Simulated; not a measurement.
# GeF+ (singlet): wave-function methods side by side at distance Ge1–F2 = 2.726 Å, cc-pVDZ

How much of the correlation energy of GeF+ (singlet) does each wave-function method recover here?

Computed with an electronic-structure code, Gaussian basis. Level: cc-pVDZ, core rule «outside noble gas», up to 15 orbitals frozen.

To be run: UHF; CCSD(T) on RHF; CCSD(T) on UHF; BCCD(T) on RHF; CISD; CCSDT(Q) on RHF; CCSDT(Q) on UHF; CCSDTQ on RHF; CASSCF and MRCISD+Q, 2 electrons in 2 orbitals; CASSCF and NEVPT2, 2 electrons in 2 orbitals; CASSCF and MRCISD+Q, 10 electrons in 8 orbitals; CASSCF and NEVPT4(SD), 10 electrons in 8 orbitals; CASSCF and NEVPT2, 10 electrons in 8 orbitals.

41 further runs of the same task are left out: 18 for a known fault of the program, 20 that didn't finish, 3 set aside as unsound or not needed.

### Step 1. What is computed

The geometry derives from a PBE0/def2-TZVP stationary point (not a proven minimum). One bond is set to the value named and the two fragments are kept rigid. No spin-orbit coupling is included. The filled d shell of Ge may be among the frozen orbitals whatever the setting's name suggests; the logs give the count.

2 atoms, charge 1, spin multiplicity 1.

Atoms are counted from 1 here; the program's logs count them from 0.

No contacts short enough for the rule that draws bonds.

Coordinates:

```
Ge    0.0000    0.0000    0.0000
F     0.0000    0.0000    2.7260
```

In the tables R marks a restricted determinant and U an unrestricted one; 'pair' is the active space of 2 electrons in 2 orbitals; 'valence' is the active space of 10 electrons in 8 orbitals; energies count from the table's Hartree-Fock row.

### Step 2. UHF

in.yaml reads:

```yaml
crystal:
  periodic: [false, false, false]
  atoms:
    - {symbol: Ge, position_ang: [0.000000, 0.000000, 0.000000]}
    - {symbol: F, position_ang: [0.000000, 0.000000, 2.726000]}
basis:
  gaussian: {orbitals: cc-pVDZ}
total_charge: 1
magnetization: {spin_polarized: true, initial_magnetization: 0}
hamiltonian: {xc: hf}
output: {orbitals: {seedname: orbitals}}
```

Run with:

```bash
> dft run in.yaml --threads 1 --pin off --events-out ev --progress --plain --max-ram 2393MiB
```

Standard output:

```text
Functional definition: HF
  name "HF"
  cite "Fock, Z. Phys. 61, 126 (1930) doi:10.1007/BF01340294"
  parent pbe
  exchange = exact_x
  correlation = 0
460 factors; integrals over basis functions are off by at most 1.0e-3 eV
mean field evaluation 1: about -59154.8238 eV, gradient 5.4e1 eV
mean field evaluation 2: about -59154.8242 eV, gradient 5.4e1 eV
mean field evaluation 4: about -59161.1767 eV, gradient 3.1e1 eV
mean field evaluation 8: about -59166.2252 eV, gradient 4.1e-1 eV
mean field evaluation 16: about -59166.2308 eV, gradient 1.6e-3 eV
mean field evaluation 32: about -59168.3088 eV, gradient 9.7e-6 eV
mean field evaluation 64: about -59168.4490 eV, gradient 2.8e-1 eV
mean field evaluation 96: about -59168.3529 eV, gradient 3.1e0 eV
mean field evaluation 128: about -59168.4540 eV, gradient 6.2e-2 eV
mean field evaluation 160: about -59167.9589 eV, gradient 1.3e-1 eV
mean field evaluation 192: about -59160.8846 eV, gradient 8.2e0 eV
mean field evaluation 224: about -59168.4047 eV, gradient 7.4e-2 eV
mean field evaluation 256: about -59168.2863 eV, gradient 1.8e-1 eV
mean field evaluation 288: about -59168.1187 eV, gradient 1.8e-1 eV
mean field evaluation 320: about -59168.3996 eV, gradient 8.0e-2 eV
mean field evaluation 352: about -59167.9581 eV, gradient 5.9e-1 eV
mean field evaluation 384: about -59166.2308 eV, gradient 3.4e-5 eV
mean field -59168.45739284 eV, -2174.4007033661 hartree, gradient 2.4e-6 eV, S^2 1.005754; 9 other end points of the search recorded, 0 dependent functions left out
reference -59168.45739284 eV, -2174.4007033661 hartree; 20, 20 occupied and 21, 21 virtual orbitals, 460 factors
Total energy: -59168.45739284 eV, -2174.4007033661 hartree
```

Run time: 4.5 s. Hardware: 1 thread of Intel Xeon Platinum 8259CL at 2.50GHz, shared host.

From the report: ⟨S²⟩ of the determinant 1.006 (pure singlet: 0.00). The determinant is far from a pure spin state, so its energy mixes those of several spin states (harmless only where they are near-degenerate, as at dissociation).

The unrestricted solution breaks the spin symmetry, so the restricted determinant is unstable here.

### Step 3. CCSD(T) on RHF

Edit in.yaml of step 2 so:

```diff
@@ -8,4 +8,3 @@
 total_charge: 1
-magnetization: {spin_polarized: true, initial_magnetization: 0}
-hamiltonian: {xc: hf}
-output: {orbitals: {seedname: orbitals}}
+magnetization: {spin_polarized: false}
+correlation: {method: ccsd_t, electrons: outside_noble_gas}
```

The command is unchanged.

Standard output, cut to the lines that bear on the results:

```text
Functional definition: HF
  name "HF"
  cite "Fock, Z. Phys. 61, 126 (1930) doi:10.1007/BF01340294"
  parent pbe
[...]
460 factors; integrals over basis functions are off by at most 1.0e-3 eV
[...]
mean field -59166.23081231 eV, -2174.3188780406 hartree, gradient 2.5e-6 eV, S^2 0.000000; 0 other end points of the search recorded, 0 dependent functions left out; unrestricted orbitals would lower it
[...]
unrestricted determinant -59168.30881203 eV, -2174.3952431221 hartree, S^2 0.9183
15 core orbitals not correlated: weight in the atoms' cores, before any rotation towards them, 1.000 or more for the frozen orbitals, at most 0.000 for the correlated occupied ones
reference -59166.23081231 eV, -2174.3188780406 hartree; 5, 5 occupied and 21, 21 virtual orbitals, 460 factors
second order -7.38156086 eV of doubles, -0.00000000 eV of singles
cycle   1  -7.05474427 eV  change    4.6e-2 eV  update   1.8e-1
[...]
cycle  16  -7.83285636 eV  change   -4.1e-6 eV  update   5.4e-6
perturbative correction -0.49187309 eV, -0.0180760028 hartree
WARN: the results are in doubt because among natural orbitals full CI differs from the method by -0.093 eV
Total energy: -59174.55554176 eV, -2174.6248062055 hartree
In doubt: among natural orbitals full CI differs from the method by -0.093 eV
```

It took 1.7 s on 1 thread of Intel Xeon Platinum 8259CL at 2.50GHz, shared host.

From the report: correlation -8.3247 eV; T1 0.063; largest double amplitude 0.32. The program marks this result as in doubt; its last lines say why.

### Step 4. CCSD(T) on UHF

Edit in.yaml of step 3 so:

```diff
@@ -8,3 +8,3 @@
 total_charge: 1
-magnetization: {spin_polarized: false}
+magnetization: {spin_polarized: true, initial_magnetization: 0}
 correlation: {method: ccsd_t, electrons: outside_noble_gas}
```

The command is unchanged.

Standard output, cut to the lines that bear on the results:

```text
Functional definition: HF
  name "HF"
  cite "Fock, Z. Phys. 61, 126 (1930) doi:10.1007/BF01340294"
  parent pbe
[...]
460 factors; integrals over basis functions are off by at most 1.0e-3 eV
[...]
mean field -59168.45739284 eV, -2174.4007033661 hartree, gradient 2.1e-6 eV, S^2 1.005754; 24 other end points of the search recorded, 0 dependent functions left out
determinant -59168.45739284 eV, -2174.4007033661 hartree, with singles and doubles -59173.96103056 eV, -2174.6029583216 hartree
determinant -59168.39968745 eV, -2174.3985827322 hartree, with singles and doubles -59173.86932100 eV, -2174.5995880574 hartree
determinant -59168.30881207 eV, -2174.3952431234 hartree, with singles and doubles -59174.05666565 eV, -2174.6064728465 hartree
determinant -59168.11527664 eV, -2174.3881308274 hartree, with singles and doubles -59173.56956895 eV, -2174.5885723727 hartree
[...]
determinant -59168.30881207 eV, -2174.3952431234 hartree, with singles and doubles -59174.18294998 eV, -2174.6111137101 hartree
determinant -59168.11527664 eV, -2174.3881308274 hartree, with singles and doubles -59173.57018527 eV, -2174.5885950222 hartree
determinant -59166.23081231 eV, -2174.3188780406 hartree, with singles and doubles -59174.06366720 eV, -2174.6067301487 hartree
determinant -59165.96167936 eV, -2174.3089875871 hartree, with singles and doubles -59173.73870135 eV, -2174.5947878741 hartree
15 core orbitals not correlated: weight in the atoms' cores, before any rotation towards them, 1.000 or more for the frozen orbitals, at most 0.000 for the correlated occupied ones
reference -59168.30881207 eV, -2174.3952431234 hartree; 5, 5 occupied and 21, 21 virtual orbitals, 460 factors
second order -4.88346117 eV of doubles, -0.00000000 eV of singles
cycle   1  -5.87413974 eV  change   -1.8e-6 eV  update   6.0e-6
perturbative correction -0.20160551 eV, -0.0074088660 hartree
Total energy: -59174.38455732 eV, -2174.6185226431 hartree
```

It took 21 s on 1 thread of Intel Xeon Platinum 8259CL at 2.50GHz, shared host.

From the report: ⟨S²⟩ of the determinant 0.918 (pure singlet: 0.00); correlation -6.0757 eV; T1 0.070; largest double amplitude 0.21. The determinant is far from a pure spin state, so its energy mixes those of several spin states (harmless only where they are near-degenerate, as at dissociation).

### Step 5. BCCD(T) on RHF

Edit in.yaml of step 4 so:

```diff
@@ -8,3 +8,3 @@
 total_charge: 1
-magnetization: {spin_polarized: true, initial_magnetization: 0}
-correlation: {method: ccsd_t, electrons: outside_noble_gas}
+magnetization: {spin_polarized: false}
+correlation: {method: bccd_t, electrons: outside_noble_gas}
```

Same command.

Standard output, cut to the lines that bear on the results:

```text
Functional definition: HF
  name "HF"
  cite "Fock, Z. Phys. 61, 126 (1930) doi:10.1007/BF01340294"
  parent pbe
[...]
460 factors; integrals over basis functions are off by at most 1.0e-3 eV
[...]
mean field -59166.23081231 eV, -2174.3188780406 hartree, gradient 2.5e-6 eV, S^2 0.000000; 0 other end points of the search recorded, 0 dependent functions left out; unrestricted orbitals would lower it
[...]
unrestricted determinant -59168.30881203 eV, -2174.3952431221 hartree, S^2 0.9183
15 core orbitals not correlated: weight in the atoms' cores, before any rotation towards them, 1.000 or more for the frozen orbitals, at most 0.000 for the correlated occupied ones
reference -59166.23081231 eV, -2174.3188780406 hartree; 5, 5 occupied and 21, 21 virtual orbitals, 460 factors
second order -7.38156086 eV of doubles, -0.00000000 eV of singles
cycle   1  -6.96108662 eV  change    1.4e-1 eV  update   1.8e-1
[...]
cycle  17  -7.76013138 eV  change    1.4e-6 eV  update   2.8e-6
perturbative correction -0.47162808 eV, -0.0173320122 hartree
WARN: the results are in doubt because among natural orbitals full CI differs from the method by -0.154 eV
Total energy: -59174.46257176 eV, -2174.6213896209 hartree
In doubt: among natural orbitals full CI differs from the method by -0.154 eV
```

Run time: 1.8 s. Hardware: 1 thread of Intel Xeon Platinum 8259CL at 2.50GHz, shared host.

From the report: correlation -8.2318 eV; largest double amplitude 0.30. The program marks this result as in doubt; its last lines say why.

### Step 6. CISD

Edit in.yaml of step 5 so:

```diff
@@ -8,3 +8,2 @@
 total_charge: 1
-magnetization: {spin_polarized: false}
-correlation: {method: bccd_t, electrons: outside_noble_gas}
+correlation: {active_space: {ras: {orbitals: [5, 0, 21], electrons: 10, max_holes: 2, max_particles: 2}, fixed_orbitals: true}}
```

Launched as before.

Standard output:

```text
Functional definition: HF
  name "HF"
  cite "Fock, Z. Phys. 61, 126 (1930) doi:10.1007/BF01340294"
  parent pbe
  exchange = exact_x
  correlation = 0
460 factors; integrals over basis functions are off by at most 1.0e-3 eV
mean field evaluation 1: about -59154.9289 eV, gradient 7.7e1 eV
mean field evaluation 2: about -59155.0216 eV, gradient 7.5e1 eV
mean field evaluation 4: about -59161.2661 eV, gradient 4.2e1 eV
mean field evaluation 8: about -59166.0855 eV, gradient 1.4e0 eV
mean field evaluation 16: about -59166.2308 eV, gradient 2.5e-5 eV
mean field -59166.23081231 eV, -2174.3188780406 hartree, gradient 2.5e-6 eV, S^2 0.000000; 0 other end points of the search recorded, 0 dependent functions left out
reference -59166.23081231 eV, -2174.3188780406 hartree; 20, 20 occupied and 21, 21 virtual orbitals, 460 factors
state -59173.39138041 eV, -2174.5820240649 hartree
Total energy: -59173.39138041 eV, -2174.5820240649 hartree
```

Run time: 1.3 s. Hardware: 1 thread of Intel Xeon Platinum 8259CL at 2.50GHz, shared host.

From the report: 4,140 determinants.

### Step 7. CCSDT(Q) on RHF

Edit in.yaml of step 6 so:

```diff
@@ -8,2 +8,3 @@
 total_charge: 1
-correlation: {active_space: {ras: {orbitals: [5, 0, 21], electrons: 10, max_holes: 2, max_particles: 2}, fixed_orbitals: true}}
+magnetization: {spin_polarized: false}
+correlation: {method: ccsdt_q, electrons: outside_noble_gas}
```

The command is unchanged.

Standard output, cut to the lines that bear on the results:

```text
Functional definition: HF
  name "HF"
  cite "Fock, Z. Phys. 61, 126 (1930) doi:10.1007/BF01340294"
  parent pbe
[...]
719 factors; integrals over basis functions are off by at most 1.3e-7 eV
[...]
mean field -59166.23084151 eV, -2174.3188791140 hartree, gradient 2.6e-6 eV, S^2 0.000000; 0 other end points of the search recorded, 0 dependent functions left out; unrestricted orbitals would lower it
unrestricted determinant -59168.30887463 eV, -2174.3952454225 hartree, S^2 0.9183
15 core orbitals not correlated: weight in the atoms' cores, before any rotation towards them, 1.000 or more for the frozen orbitals, at most 0.000 for the correlated occupied ones
reference -59166.23084151 eV, -2174.3188791140 hartree; 5, 5 occupied and 21, 21 virtual orbitals, 719 factors
second order -7.38161368 eV of doubles, -0.00000000 eV of singles
cycle   1  -7.05475492 eV  change    4.6e-2 eV  update   1.9e-1
[...]
cycle  33  -8.36820084 eV  change   -4.1e-7 eV  update   2.5e-7
perturbative correction -0.57180137 eV, -0.0210133129 hartree
WARN: the results are in doubt because among natural orbitals full CI differs from the method by +0.367 eV
Total energy: -59175.17084372 eV, -2174.6474181354 hartree
In doubt: among natural orbitals full CI differs from the method by +0.367 eV
```

Wall time 4.6 s (1 thread of Intel Xeon Platinum 8259CL at 2.50GHz, shared host).

From the report: correlation -8.9400 eV; T1 0.095; largest double amplitude 0.36. The program marks this result as in doubt; its last lines say why.

### Step 8. CCSDT(Q) on UHF

Edit in.yaml of step 7 so:

```diff
@@ -8,3 +8,3 @@
 total_charge: 1
-magnetization: {spin_polarized: false}
+magnetization: {spin_polarized: true, initial_magnetization: 0}
 correlation: {method: ccsdt_q, electrons: outside_noble_gas}
```

Launched as before.

Standard output, cut to the lines that bear on the results:

```text
Functional definition: HF
  name "HF"
  cite "Fock, Z. Phys. 61, 126 (1930) doi:10.1007/BF01340294"
  parent pbe
[...]
719 factors; integrals over basis functions are off by at most 1.3e-7 eV
[...]
mean field -59168.45744923 eV, -2174.4007054383 hartree, gradient 2.0e-6 eV, S^2 1.005754; 24 other end points of the search recorded, 0 dependent functions left out
determinant -59168.45744923 eV, -2174.4007054383 hartree, with singles and doubles -59173.96110242 eV, -2174.6029609626 hartree
determinant -59168.39974942 eV, -2174.3985850095 hartree, with singles and doubles -59173.86939873 eV, -2174.5995909141 hartree
determinant -59168.30887463 eV, -2174.3952454225 hartree, with singles and doubles -59174.05672418 eV, -2174.6064749974 hartree
determinant -59168.11532381 eV, -2174.3881325611 hartree, with singles and doubles -59173.56963128 eV, -2174.5885746635 hartree
[...]
determinant -59168.11532381 eV, -2174.3881325611 hartree, with singles and doubles -59173.57024761 eV, -2174.5885973131 hartree
determinant -59166.23084151 eV, -2174.3188791140 hartree, with singles and doubles -59174.06371303 eV, -2174.6067318330 hartree
determinant -59165.96173760 eV, -2174.3089897275 hartree, with singles and doubles -59173.73876757 eV, -2174.5947903075 hartree
[...]
15 core orbitals not correlated: weight in the atoms' cores, before any rotation towards them, 1.000 or more for the frozen orbitals, at most 0.000 for the correlated occupied ones
reference -59168.30887463 eV, -2174.3952454225 hartree; 5, 5 occupied and 21, 21 virtual orbitals, 719 factors
second order -4.88347369 eV of doubles, -0.00000000 eV of singles
cycle   1  -5.36235718 eV  change   -4.8e-1 eV  update   7.6e-2
[...]
cycle   8  -6.39734914 eV  change   -2.9e-7 eV  update   1.2e-7
perturbative correction -0.31449895 eV, -0.0115576233 hartree
WARN: these amplitudes may be one of several solutions (largest doubles amplitude 0.52, level shift 0.00 eV)
Total energy: -59175.02072272 eV, -2174.6419012904 hartree
```

Run time: 57 s. Hardware: 1 thread of Intel Xeon Platinum 8259CL at 2.50GHz, shared host; peak memory 0.36 GiB.

From the report: ⟨S²⟩ of the determinant 0.918 (pure singlet: 0.00); correlation -6.7118 eV; T1 0.143; largest double amplitude 0.52. The determinant is far from a pure spin state, so its energy mixes those of several spin states (harmless only where they are near-degenerate, as at dissociation). The report flags that the cluster equations may have other roots.

### Step 9. CCSDTQ on RHF

Edit in.yaml of step 8 so:

```diff
@@ -8,3 +8,3 @@
 total_charge: 1
-magnetization: {spin_polarized: true, initial_magnetization: 0}
-correlation: {method: ccsdt_q, electrons: outside_noble_gas}
+magnetization: {spin_polarized: false}
+correlation: {method: ccsdtq, electrons: outside_noble_gas}
```

Same command.

Standard output, cut to the lines that bear on the results:

```text
Functional definition: HF
  name "HF"
  cite "Fock, Z. Phys. 61, 126 (1930) doi:10.1007/BF01340294"
  parent pbe
[...]
719 factors; integrals over basis functions are off by at most 1.3e-7 eV
[...]
mean field -59166.23084151 eV, -2174.3188791140 hartree, gradient 2.6e-6 eV, S^2 0.000000; 0 other end points of the search recorded, 0 dependent functions left out; unrestricted orbitals would lower it
unrestricted determinant -59168.30887463 eV, -2174.3952454225 hartree, S^2 0.9183
15 core orbitals not correlated: weight in the atoms' cores, before any rotation towards them, 1.000 or more for the frozen orbitals, at most 0.000 for the correlated occupied ones
reference -59166.23084151 eV, -2174.3188791140 hartree; 5, 5 occupied and 21, 21 virtual orbitals, 719 factors
second order -7.38161368 eV of doubles, -0.00000000 eV of singles
cycle   1  -7.05475492 eV  change    4.6e-2 eV  update   1.9e-1
[...]
cycle  19  -8.51224856 eV  change    5.9e-9 eV  update   8.7e-7
WARN: these amplitudes may be one of several solutions (largest doubles amplitude 0.33, level shift 1.32 eV)
Total energy: -59174.74309007 eV, -2174.6316984787 hartree
```

Run time: 5.8 min. Hardware: 1 thread of Intel Xeon Platinum 8259CL at 2.50GHz, shared host; peak memory 0.52 GiB.

From the report: correlation -8.5122 eV; T1 0.114; largest double amplitude 0.33. The report flags that the cluster equations may have other roots.

### Step 10. CASSCF and MRCISD+Q, 2 electrons in 2 orbitals

Edit in.yaml of step 9 so:

```diff
@@ -8,3 +8,2 @@
 total_charge: 1
-magnetization: {spin_polarized: false}
-correlation: {method: ccsdtq, electrons: outside_noble_gas}
+correlation: {method: fic_mrcisd_q, electrons: outside_noble_gas, active_space: {window: {electrons: 2, orbitals: 2}}}
```

Same command.

Standard output, cut to the lines that bear on the results:

```text
Functional definition: HF
  name "HF"
  cite "Fock, Z. Phys. 61, 126 (1930) doi:10.1007/BF01340294"
  parent pbe
[...]
460 factors; integrals over basis functions are off by at most 1.0e-3 eV
[...]
mean field -59166.23081231 eV, -2174.3188780406 hartree, gradient 2.5e-6 eV, S^2 0.000000; 0 other end points of the search recorded, 0 dependent functions left out; unrestricted orbitals would lower it
reference -59166.23081231 eV, -2174.3188780406 hartree; 20, 20 occupied and 21, 21 virtual orbitals, 460 factors
state -59168.58244350 eV, -2174.4052988928 hartree
contracted CI cycle   1: correlation 0.00000000 eV, 0.0000000000 hartree, residual 2.73e1 eV
contracted CI cycle   2: correlation -5.34552146 eV, -0.1964442904 hartree, residual 3.11e0 eV
contracted CI cycle   3: correlation -5.47251618 eV, -0.2011112601 hartree, residual 9.83e-1 eV
contracted CI cycle   4: correlation -5.48721164 eV, -0.2016513085 hartree, residual 3.63e-1 eV
[...]
contracted CI cycle  12: correlation -6.86168931 eV, -0.2521624312 hartree, residual 4.93e-3 eV
contracted CI cycle  13: correlation -6.86168972 eV, -0.2521624461 hartree, residual 2.10e-3 eV
contracted CI cycle  14: correlation -6.86168982 eV, -0.2521624497 hartree, residual 1.29e-3 eV
contracted CI cycle  15: correlation -6.86168986 eV, -0.2521624515 hartree, residual 8.97e-4 eV
contracted CI cycle  16: correlation -6.86168988 eV, -0.2521624522 hartree, residual 4.98e-4 eV
state -59166.62999987 eV, -2174.3335479131 hartree; corrected -59174.49424790 eV, -2174.6225536976 hartree
state -59166.62999987 eV, -2174.3335479131 hartree; corrected -59174.49424790 eV, -2174.6225536976 hartree
the orbitals are reached from a further start. From the first start the search ends at -59168.58243384 eV, -2174.4052985379 hartree
WARN: the results are in doubt because another end's mean lies 1.952 eV lower, and its corrected mean 0.014 eV higher
Total energy: -59174.49424790 eV, -2174.6225536976 hartree
In doubt: another end's mean lies 1.952 eV lower, and its corrected mean 0.014 eV higher
```

Wall time 3.3 s (1 thread of Intel Xeon Platinum 8259CL at 2.50GHz, shared host).

From the report: 2 determinants; active occupations 1.96, 0.04. The program marks this result as in doubt; its last lines say why.

### Step 11. CASSCF and NEVPT2, 2 electrons in 2 orbitals

Edit in.yaml of step 10 so:

```diff
@@ -8,2 +8,2 @@
 total_charge: 1
-correlation: {method: fic_mrcisd_q, electrons: outside_noble_gas, active_space: {window: {electrons: 2, orbitals: 2}}}
+correlation: {method: sc_nevpt2, electrons: outside_noble_gas, active_space: {window: {electrons: 2, orbitals: 2}}}
```

Same command.

Standard output, cut to the lines that bear on the results:

```text
Functional definition: HF
  name "HF"
  cite "Fock, Z. Phys. 61, 126 (1930) doi:10.1007/BF01340294"
  parent pbe
[...]
460 factors; integrals over basis functions are off by at most 1.0e-3 eV
[...]
mean field -59166.23081231 eV, -2174.3188780406 hartree, gradient 2.5e-6 eV, S^2 0.000000; 0 other end points of the search recorded, 0 dependent functions left out; unrestricted orbitals would lower it
reference -59166.23081231 eV, -2174.3188780406 hartree; 20, 20 occupied and 21, 21 virtual orbitals, 460 factors
state -59168.58244350 eV, -2174.4052988928 hartree
state -59168.58244350 eV, -2174.4052988928 hartree; corrected -59173.76473932 eV, -2174.5957447515 hartree
state -59166.62999987 eV, -2174.3335479131 hartree
state -59166.62999987 eV, -2174.3335479131 hartree; corrected -59173.52604792 eV, -2174.5869730047 hartree
state -59168.58244350 eV, -2174.4052988928 hartree; corrected -59173.76473932 eV, -2174.5957447515 hartree
Total energy: -59173.76473932 eV, -2174.5957447515 hartree
```

It took 2.8 s on 1 thread of Intel Xeon Platinum 8259CL at 2.50GHz, shared host.

From the report: 4 determinants; active occupations 1.59, 0.41.

[end of part 1 of 2]
